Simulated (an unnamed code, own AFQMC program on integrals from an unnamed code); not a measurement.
# ZrGe (singlet): quantum Monte Carlo beside coupled cluster at distance Zr1–Ge2 = 2.156 Å, def2-SVP

How near does AFQMC come to the top of the ladder for ZrGe (singlet)?

Computed with the unnamed code, Gaussian basis, and an in-house AFQMC program on its integrals; all values are calculated. Level: def2-SVP, frozen cores.

To be run: PBE (unrestricted); r2SCAN (unrestricted); PBE0 (unrestricted); B3LYP (unrestricted); wB97M-V (unrestricted); B2PLYP (unrestricted); CCSD(T) on RHF; CCSDT(Q) on RHF; Phaseless AFQMC, CISD trial on RHF; Phaseless AFQMC, single-determinant trial on RHF; Free-projection AFQMC, CISD trial on RHF; UHF; CCSD(T) on UHF; CCSDT(Q) on UHF; Phaseless AFQMC, CISD trial on UHF; Phaseless AFQMC, single-determinant trial on UHF; Free-projection AFQMC, CISD trial on UHF.

9 further runs of the same task are left out: 9 that didn't finish.

## Step 1: The geometry

The geometry derives from a PBE0/def2-TZVP stationary point (not a proven minimum). One bond is set to the value named and the two fragments are kept rigid. No spin-orbit coupling is included. Elements past krypton take def2 core potentials. The filled d shell of Ge may be among the frozen orbitals whatever the setting's name suggests; the logs give the count.

2 atoms, charge 0, spin multiplicity 1.

Atoms are counted from 1 here; the program's logs count them from 0.

Bond lengths: Zr1–Ge2 2.156 Å.

## Step 2: PBE (unrestricted)

in.yaml reads:

```yaml
crystal:
  periodic: [false, false, false]
  atoms:
    - {symbol: Zr, position_ang: [0.000000, 0.000000, 0.000000]}
    - {symbol: Ge, position_ang: [0.000000, 0.000000, 2.156000]}
basis:
  gaussian: {orbitals: def2-SVP}
magnetization: {spin_polarized: true, initial_magnetization: 0}
hamiltonian: {xc: {name: PBE}}
output: {orbitals: {seedname: orbitals}}
```

Launch:

```
$ dft run in.yaml --threads 1 --pin off --events-out ev --progress --plain --max-ram 1382MiB
```

The log of the run:

```text
Functional definition: PBE
  name "PBE"
  cite "Perdew, Burke & Ernzerhof, Phys. Rev. Lett. 77, 3865 (1996) doi:10.1103/PhysRevLett.77.3865"
  parent pbe
  parameter kappa = 0.804
  parameter beta = 0.06672455060314922
  exchange = pbe_x(kappa = kappa, mu = beta*pi^2/3)
  correlation = pbe_c(beta = beta)
629 factors; their error is unknown
mean field evaluation 1: about -57773.1047 eV, gradient 2.5e1 eV
mean field evaluation 2: about -57738.6451 eV, gradient 5.9e1 eV
mean field evaluation 4: about -57770.3645 eV, gradient 3.1e1 eV
mean field evaluation 8: about -57778.3467 eV, gradient 4.7e-1 eV
mean field evaluation 16: about -57778.3071 eV, gradient 9.2e-5 eV
mean field evaluation 32: about -57730.2108 eV, gradient 1.6e2 eV
mean field evaluation 64: about -57776.4734 eV, gradient 1.4e1 eV
mean field evaluation 96: about -57748.0488 eV, gradient 1.4e2 eV
mean field evaluation 128: about -57778.3871 eV, gradient 4.4e-3 eV
mean field evaluation 160: about -57778.3871 eV, gradient 4.9e-4 eV
mean field evaluation 192: about -57777.7217 eV, gradient 6.8e-1 eV
mean field evaluation 224: about -57778.3701 eV, gradient 7.0e-1 eV
mean field evaluation 256: about -57777.4980 eV, gradient 2.6e0 eV
mean field evaluation 288: about -57777.8177 eV, gradient 4.0e-2 eV
mean field -57778.38705733 eV, -2123.3165607595 hartree, gradient 1.0e-5 eV, S^2 0.673930; 17 other end points of the search recorded, 0 dependent functions left out
reference -57778.38709001 eV, -2123.3165619604 hartree; 22, 22 occupied and 41, 41 virtual orbitals, 629 factors
Total energy: -57778.38709001 eV, -2123.3165619604 hartree
```

It took 11 s on 1 thread of AMD EPYC 9R45 (Zen 5), shared host.

From the report: ⟨S²⟩ of the determinant 0.674 (pure singlet: 0.00). The determinant is far from a pure spin state, so its energy mixes those of several spin states (harmless only where they are near-degenerate, as at dissociation).

## Step 3: r2SCAN (unrestricted)

Edit in.yaml of step 2 so:

```diff
@@ -8,3 +8,2 @@
 magnetization: {spin_polarized: true, initial_magnetization: 0}
-hamiltonian: {xc: {name: PBE}}
-output: {orbitals: {seedname: orbitals}}
+hamiltonian: {xc: {name: r2SCAN}}
```

Same command.

The log of the run, shortened:

```text
Functional definition: r2SCAN
  name "r2SCAN"
  cite "Furness, Kaplan, Ning, Perdew & Sun, J. Phys. Chem. Lett. 11, 8208 (2020) doi:10.1021/acs.jpclett.0c02405"
  cite "Furness, Kaplan, Ning, Perdew & Sun, J. Phys. Chem. Lett. 11, 9248 (2020) doi:10.1021/acs.jpclett.0c03077"
  parent r2scan
[...]
629 factors; their error is unknown
[...]
mean field -57786.78609284 eV, -2123.6252196213 hartree, gradient 1.3e-6 eV, S^2 0.741481; 16 other end points of the search recorded, 0 dependent functions left out
reference -57786.78612195 eV, -2123.6252206912 hartree; 22, 22 occupied and 41, 41 virtual orbitals, 629 factors
Total energy: -57786.78612195 eV, -2123.6252206912 hartree
```

Run time: 26 s. Hardware: 1 thread of AMD EPYC 9R45 (Zen 5), shared host.

From the report: ⟨S²⟩ of the determinant 0.741 (pure singlet: 0.00). The determinant is far from a pure spin state, so its energy mixes those of several spin states (harmless only where they are near-degenerate, as at dissociation).

## Step 4: PBE0 (unrestricted)

Edit in.yaml of step 3 so:

```diff
@@ -8,2 +8,3 @@
 magnetization: {spin_polarized: true, initial_magnetization: 0}
-hamiltonian: {xc: {name: r2SCAN}}
+hamiltonian: {xc: {name: PBE0}}
+output: {orbitals: {seedname: orbitals}}
```

Same command.

The log of the run, shortened:

```text
Functional definition: PBE0
  name "PBE0"
  cite "Adamo & Barone, J. Chem. Phys. 110, 6158 (1999) doi:10.1063/1.478522"
  cite "Perdew, Burke & Ernzerhof, Phys. Rev. Lett. 77, 3865 (1996) doi:10.1103/PhysRevLett.77.3865"
  parent pbe
[...]
643 factors; integrals over basis functions are off by at most 6.8e-4 eV
[...]
mean field -57778.91262666 eV, -2123.3358750760 hartree, gradient 1.7e-5 eV, S^2 0.766175; 11 other end points of the search recorded, 0 dependent functions left out
reference -57778.91265132 eV, -2123.3358759824 hartree; 22, 22 occupied and 41, 41 virtual orbitals, 643 factors
Total energy: -57778.91265132 eV, -2123.3358759824 hartree
```

Run time: 8.5 s. Hardware: 1 thread of AMD EPYC 9R45 (Zen 5), shared host.

From the report: ⟨S²⟩ of the determinant 0.766 (pure singlet: 0.00). The determinant is far from a pure spin state, so its energy mixes those of several spin states (harmless only where they are near-degenerate, as at dissociation).

## Step 5: B3LYP (unrestricted)

Edit in.yaml of step 4 so:

```diff
@@ -8,3 +8,2 @@
 magnetization: {spin_polarized: true, initial_magnetization: 0}
-hamiltonian: {xc: {name: PBE0}}
-output: {orbitals: {seedname: orbitals}}
+hamiltonian: {xc: {name: B3LYP}}
```

Launched as before.

The log of the run, shortened:

```text
Functional definition: B3LYP
  name "B3LYP"
  cite "Stephens, Devlin, Chabalowski & Frisch, J. Phys. Chem. 98, 11623 (1994) doi:10.1021/j100096a001"
  cite "Becke, Phys. Rev. A 38, 3098 (1988) doi:10.1103/PhysRevA.38.3098"
  cite "Lee, Yang & Parr, Phys. Rev. B 37, 785 (1988) doi:10.1103/PhysRevB.37.785"
  cite "Vosko, Wilk & Nusair, Can. J. Phys. 58, 1200 (1980) doi:10.1139/p80-159"
[...]
643 factors; integrals over basis functions are off by at most 6.8e-4 eV
[...]
mean field -57788.06813353 eV, -2123.6723337477 hartree, gradient 9.6e-6 eV, S^2 0.675342; 12 other end points of the search recorded, 0 dependent functions left out
reference -57788.06830768 eV, -2123.6723401475 hartree; 22, 22 occupied and 41, 41 virtual orbitals, 643 factors
Total energy: -57788.06830768 eV, -2123.6723401475 hartree
```

Run time: 9.5 s. Hardware: 1 thread of AMD EPYC 9R45 (Zen 5), shared host.

From the report: ⟨S²⟩ of the determinant 0.675 (pure singlet: 0.00). The determinant is far from a pure spin state, so its energy mixes those of several spin states (harmless only where they are near-degenerate, as at dissociation).

## Step 6: wB97M-V (unrestricted)

Edit in.yaml of step 5 so:

```diff
@@ -8,2 +8,3 @@
 magnetization: {spin_polarized: true, initial_magnetization: 0}
-hamiltonian: {xc: {name: B3LYP}}
+hamiltonian: {xc: {name: wB97M-V}}
+output: {orbitals: {seedname: orbitals}}
```

Same command.

The log of the run, shortened:

```text
Functional definition: wB97M-V
  name "wB97M-V"
  cite "Mardirossian & Head-Gordon, J. Chem. Phys. 144, 214110 (2016) doi:10.1063/1.4952647"
  cite "Becke, J. Chem. Phys. 107, 8554 (1997) doi:10.1063/1.475007"
  cite "Vydrov & Van Voorhis, J. Chem. Phys. 133, 244103 (2010) doi:10.1063/1.3521275"
  # Of w^i u^j: cxij and so on, Table III.
[...]
  gx(w, u) = 1 - cx + cx01*u + cx10*w
  gss(w, u) = css00 + css04*u^4 + css10*w + css20*w^2 + css43*w^4*u^3
  gos(w, u) = cos00 + cos10*w + (cos20 + cos21*u)*w^2 + (cos60 + cos61*u)*w^6
[...]
      + integral(e_c_pw_mod_opposite_spin*gos(b97_w_opposite, b97_u_opposite)) + vv10(b, c)
643 factors; integrals over basis functions are off by at most 6.8e-4 eV
168 factors; integrals over basis functions are off by at most 4.8e-5 eV
[...]
mean field -57780.70031360 eV, -2123.4015713595 hartree, gradient 1.4e-5 eV, S^2 0.613409; 14 other end points of the search recorded, 0 dependent functions left out
reference -57780.70034777 eV, -2123.4015726150 hartree; 22, 22 occupied and 41, 41 virtual orbitals, 643 factors
Total energy: -57780.70034777 eV, -2123.4015726150 hartree
```

Run time: 42 s. Hardware: 1 thread of AMD EPYC 9R45 (Zen 5), shared host; peak memory 0.39 GiB.

From the report: ⟨S²⟩ of the determinant 0.613 (pure singlet: 0.00). The determinant is far from a pure spin state, so its energy mixes those of several spin states (harmless only where they are near-degenerate, as at dissociation).

## Step 7: B2PLYP (unrestricted)

Edit in.yaml of step 6 so:

```diff
@@ -8,3 +8,3 @@
 magnetization: {spin_polarized: true, initial_magnetization: 0}
-hamiltonian: {xc: {name: wB97M-V}}
-output: {orbitals: {seedname: orbitals}}
+hamiltonian: {xc: {name: B2PLYP}}
+correlation: {electrons: outside_noble_gas}
```

The command is unchanged.

The log of the run, shortened:

```text
Functional definition: B2PLYP
  name "B2PLYP"
  cite "Grimme, J. Chem. Phys. 124, 034108 (2006) doi:10.1063/1.2148954"
  cite "Becke, Phys. Rev. A 38, 3098 (1988) doi:10.1103/PhysRevA.38.3098"
  cite "Lee, Yang & Parr, Phys. Rev. B 37, 785 (1988) doi:10.1103/PhysRevB.37.785"
[...]
643 factors; integrals over basis functions are off by at most 6.8e-4 eV
[...]
mean field -57768.91776521 eV, -2122.9685706925 hartree, gradient 1.9e-6 eV, S^2 0.830099; 16 other end points of the search recorded, 0 dependent functions left out
18 core orbitals not correlated: weight in the atoms' cores, before any rotation towards them, 0.996 or more for the frozen orbitals, at most 0.003 for the correlated occupied ones
reference -57768.91787389 eV, -2122.9685746865 hartree; 4, 4 occupied and 41, 41 virtual orbitals, 643 factors
second order -6.44532737 eV of doubles, -0.00000000 eV of singles
Total energy: -57770.65811228 eV, -2123.0325272677 hartree
```

It took 17 s on 1 thread of AMD EPYC 9R45 (Zen 5), shared host.

From the report: ⟨S²⟩ of the determinant 0.830 (pure singlet: 0.00). The determinant is far from a pure spin state, so its energy mixes those of several spin states (harmless only where they are near-degenerate, as at dissociation).

## Step 8: CCSD(T) on RHF

in.yaml reads:

```yaml
crystal:
  periodic: [false, false, false]
  atoms:
    - {symbol: Zr, position_ang: [0.000000, 0.000000, 0.000000]}
    - {symbol: Ge, position_ang: [0.000000, 0.000000, 2.156000]}
basis:
  gaussian: {orbitals: def2-SVP}
magnetization: {spin_polarized: false}
correlation: {method: ccsd_t, electrons: outside_noble_gas, hamiltonian_folder: ham}
```

Launched as before.

The log of the run, shortened:

```text
Functional definition: HF
  name "HF"
  cite "Fock, Z. Phys. 61, 126 (1930) doi:10.1007/BF01340294"
  parent pbe
[...]
643 factors; integrals over basis functions are off by at most 6.8e-4 eV
[...]
mean field -57726.98444908 eV, -2121.4275497483 hartree, gradient 1.6e-6 eV, S^2 0.000000; 11 other end points of the search recorded, 0 dependent functions left out; unrestricted orbitals would lower it
[...]
determinant -57726.98444908 eV, -2121.4275497483 hartree, with singles and doubles -57732.31562518 eV, -2121.6234668562 hartree
determinant -57725.70305582 eV, -2121.3804594146 hartree, with singles and doubles -57730.46880940 eV, -2121.5555976282 hartree
determinant -57724.36115028 eV, -2121.3311452955 hartree, with singles and doubles -57729.07869023 eV, -2121.5045116910 hartree
determinant -57723.87752185 eV, -2121.3133722786 hartree, with singles and doubles -57728.51846514 eV, -2121.4839237987 hartree
18 core orbitals not correlated: weight in the atoms' cores, before any rotation towards them, 0.997 or more for the frozen orbitals, at most 0.003 for the correlated occupied ones
reference -57726.98444908 eV, -2121.4275497483 hartree; 4, 4 occupied and 41, 41 virtual orbitals, 643 factors
second order -5.23445279 eV of doubles, -0.00000000 eV of singles
cycle   1  -5.29435203 eV  change   -4.4e-2 eV  update   1.8e-2
[...]
cycle  13  -5.30184093 eV  change    6.5e-6 eV  update   4.7e-6
perturbative correction -0.42925658 eV, -0.0157748883 hartree
Total energy: -57732.71554659 eV, -2121.6381636969 hartree
```

Run time: 4.5 s. Hardware: 1 thread of AMD EPYC 9R45 (Zen 5), shared host.

From the report: correlation -5.7311 eV; T1 0.042; largest double amplitude 0.18.

This run also writes the integrals to the folder ham.

## Step 9: CCSDT(Q) on RHF

Edit in.yaml of step 8 so:

```diff
@@ -8,2 +8,2 @@
 magnetization: {spin_polarized: false}
-correlation: {method: ccsd_t, electrons: outside_noble_gas, hamiltonian_folder: ham}
+correlation: {method: ccsdt_q, electrons: outside_noble_gas}
```

Launched as before.

The log of the run, shortened:

```text
Functional definition: HF
  name "HF"
  cite "Fock, Z. Phys. 61, 126 (1930) doi:10.1007/BF01340294"
  parent pbe
[...]
1042 factors; integrals over basis functions are off by at most 1.7e-7 eV
[...]
mean field -57726.98453305 eV, -2121.4275528342 hartree, gradient 2.5e-6 eV, S^2 0.000000; 15 other end points of the search recorded, 0 dependent functions left out; unrestricted orbitals would lower it
determinant -57726.98453305 eV, -2121.4275528342 hartree, with singles and doubles -57732.31686361 eV, -2121.6235123677 hartree
determinant -57725.70312978 eV, -2121.3804621324 hartree, with singles and doubles -57730.46889089 eV, -2121.5556006231 hartree
determinant -57724.36122938 eV, -2121.3311482025 hartree, with singles and doubles -57729.09088509 eV, -2121.5049598437 hartree
determinant -57723.87758811 eV, -2121.3133747137 hartree, with singles and doubles -57728.52120347 eV, -2121.4840244306 hartree
determinant -57721.61228093 eV, -2121.2301262100 hartree, with singles and doubles -57726.02596888 eV, -2121.3923262505 hartree
18 core orbitals not correlated: weight in the atoms' cores, before any rotation towards them, 0.997 or more for the frozen orbitals, at most 0.003 for the correlated occupied ones
reference -57726.98453305 eV, -2121.4275528342 hartree; 4, 4 occupied and 41, 41 virtual orbitals, 1042 factors
second order -5.23445592 eV of doubles, -0.00000000 eV of singles
cycle   1  -4.87361085 eV  change    3.6e-1 eV  update   1.7e-1
[...]
cycle  31  -5.77162612 eV  change   -2.4e-7 eV  update   2.1e-7
perturbative correction -0.07796989 eV, -0.0028653406 hartree
Total energy: -57732.83412906 eV, -2121.6425215226 hartree
```

It took 12 s on 1 thread of AMD EPYC 9R45 (Zen 5), shared host; peak memory 0.27 GiB.

From the report: correlation -5.8496 eV; T1 0.030; largest double amplitude 0.28.

## Step 10: Phaseless AFQMC, CISD trial on RHF

It reads the integrals that the CCSD(T) run on this determinant wrote.

Launch:

```
$ afqmc ham --method phaseless --trial cisd --walkers 60 --populations 1 --least-time 40 --time-step 0.005 --steps-per-block 50 --equilibration-blocks 40 --max-blocks 300 --target-error 0.00034 --factor-cut 1e-05 --seed 8175 --release-times 0.24,0.6,1.2,2,3,4.2 --release-step 0.04 --release-every 4 --taylor-order 6
```

The log of the run:

```text
orbitals 45  electrons 4 4  factors 400 of 643
reference energy -2121.42754975 Eh
CCSD correlation -0.19483895 Eh in 17 cycles, weight of the determinant in the CISD state 0.7997
energy of the start -2121.622389 Eh
 block  time / (1/Eh)  mean weight  energy / Eh
     1     0.250  1.0006  -2121.619854
     2     0.500  1.0009  -2121.619934
     3     0.750  0.9986  -2121.621211
     4     1.000  0.9994  -2121.626923
     5     1.250  0.9993  -2121.628931
     6     1.500  1.0020  -2121.633278
     7     1.750  1.0007  -2121.640951
     8     2.000  1.0000  -2121.643206
     9     2.250  1.0001  -2121.629162
    10     2.500  0.9983  -2121.632780
    17     4.250  1.0000  -2121.632779
    25     6.250  0.9998  -2121.631451
    33     8.250  1.0006  -2121.637740
    41    10.250  0.9982  -2121.643279
    49    12.250  1.0015  -2121.633706
    57    14.250  0.9989  -2121.632748
    65    16.250  1.0005  -2121.629528
    73    18.250  0.9989  -2121.647464
    81    20.250  0.9991  -2121.639318
    89    22.250  1.0004  -2121.625128
    97    24.250  1.0012  -2121.637949
   105    26.250  1.0006  -2121.646680
   113    28.250  1.0000  -2121.631831
   121    30.250  1.0005  -2121.637287
   129    32.250  1.0003  -2121.675781
   137    34.250  0.9996  -2121.626243
   145    36.250  0.9984  -2121.633697
   153    38.250  1.0007  -2121.647102
   161    40.250  1.0002  -2121.657809
   169    42.250  0.9985  -2121.639028
   177    44.250  0.9988  -2121.647133
   185    46.250  1.0001  -2121.653143
   193    48.250  1.0035  -2121.658961
   201    50.250  1.0009  -2121.651778
   209    52.250  0.9997  -2121.657067
   217    54.250  0.9998  -2121.647104
   225    56.250  1.0017  -2121.643523
   233    58.250  1.0013  -2121.643723
   241    60.250  1.0009  -2121.626935
   249    62.250  0.9989  -2121.640227
   257    64.250  1.0011  -2121.624700
   265    66.250  1.0008  -2121.633721
   273    68.250  1.0008  -2121.637906
   281    70.250  0.9993  -2121.641125
   289    72.250  1.0027  -2121.638142
   297    74.250  1.0003  -2121.626115
   305    76.250  1.0012  -2121.661136
   313    78.250  1.0011  -2121.635044
   321    80.250  1.0007  -2121.639573
   329    82.250  0.9983  -2121.626641
   337    84.250  1.0004  -2121.640864
blocks merged  error / Eh  count
     1  0.000791  300
     2  0.001010  150
     4  0.001347  75
     8  0.001739  37
    16  0.002008  18
    32  0.002277  9
released: time / (1/Eh)  energy / Eh  error  mean overlap
  0.24  -2121.641259  0.002014  1.0082
  0.60  -2121.641307  0.001474  1.0155
  1.20  -2121.641970  0.002064  1.0162
  2.00  -2121.639928  0.001963  1.0356
  3.00  -2121.643132  0.002817  1.0607
  4.20  -2121.642715  0.004537  1.0680
energy -2121.640947 +/- 0.002008 Eh
```

Energy -57732.7913 ± 0.0546 eV. The run doesn't count as converged. Caveats: constraint bias not in the error; error above the target.

## Step 11: Phaseless AFQMC, single-determinant trial on RHF

It reads the integrals that the CCSD(T) run on this determinant wrote.

Launch:

```
$ afqmc ham --method phaseless --trial hf --walkers 120 --populations 1 --least-time 40 --time-step 0.005 --steps-per-block 20 --equilibration-blocks 160 --max-blocks 600 --target-error 0.00102 --factor-cut 1e-05 --seed 5443 --taylor-order 6
```

The log of the run:

```text
orbitals 45  electrons 4 4  factors 400 of 643
reference energy -2121.42754975 Eh
CCSD correlation -0.19483895 Eh in 17 cycles, weight of the determinant in the CISD state 0.7997
energy of the start -2121.427550 Eh
 block  time / (1/Eh)  mean weight  energy / Eh
     1     0.100  0.9995  -2121.451694
     2     0.200  1.0014  -2121.471267
     3     0.300  1.0008  -2121.486573
     4     0.400  1.0010  -2121.500179
     5     0.500  1.0008  -2121.511144
     6     0.600  0.9996  -2121.522417
     7     0.700  1.0016  -2121.532595
     8     0.800  1.0022  -2121.538507
     9     0.900  1.0008  -2121.546831
    10     1.000  1.0003  -2121.553585
    20     2.000  1.0010  -2121.586942
    39     3.900  0.9999  -2121.613115
    58     5.800  0.9994  -2121.614102
    77     7.700  1.0007  -2121.644261
    96     9.600  0.9999  -2121.615618
   115    11.500  0.9994  -2121.643850
   134    13.400  0.9985  -2121.637337
   153    15.300  0.9991  -2121.653876
   172    17.200  1.0009  -2121.623703
   191    19.100  0.9995  -2121.673559
   210    21.000  0.9990  -2121.630631
   229    22.900  0.9999  -2121.656299
   248    24.800  0.9978  -2121.645996
   267    26.700  0.9992  -2121.612455
   286    28.600  1.0004  -2121.701262
   305    30.500  0.9989  -2121.647906
   324    32.400  1.0003  -2121.607451
   343    34.300  1.0016  -2121.644344
   362    36.200  1.0007  -2121.716654
   381    38.100  1.0001  -2121.725998
   400    40.000  0.9968  -2121.650705
   419    41.900  1.0010  -2121.639015
   438    43.800  0.9993  -2121.613871
   457    45.700  1.0006  -2121.621226
   476    47.600  1.0002  -2121.622485
   495    49.500  0.9997  -2121.617267
   514    51.400  1.0003  -2121.641980
   533    53.300  1.0011  -2121.593239
   552    55.200  0.9995  -2121.598623
   571    57.100  1.0008  -2121.635803
   590    59.000  1.0014  -2121.583539
   609    60.900  1.0001  -2121.593591
   628    62.800  1.0016  -2121.598039
   647    64.700  1.0002  -2121.610013
   666    66.600  1.0008  -2121.624471
   685    68.500  0.9993  -2121.641135
   704    70.400  0.9985  -2121.617578
   723    72.300  1.0006  -2121.648821
   742    74.200  1.0003  -2121.625492
blocks merged  error / Eh  count
     1  0.001210  600
     2  0.001626  300
     4  0.002165  150
     8  0.002836  75
    16  0.003743  37
    32  0.004791  18
    64  0.006289  9
energy -2121.634287 +/- 0.004791 Eh
```

Energy -57732.6101 ± 0.1304 eV. The run doesn't count as converged. Caveats: constraint bias not in the error; error not settled; halves of the run differ; error above the target. The error still grows with block length (0.1019 to 0.1711 eV), so the bar may be too small.

(Part 1 of 2 ends here.)
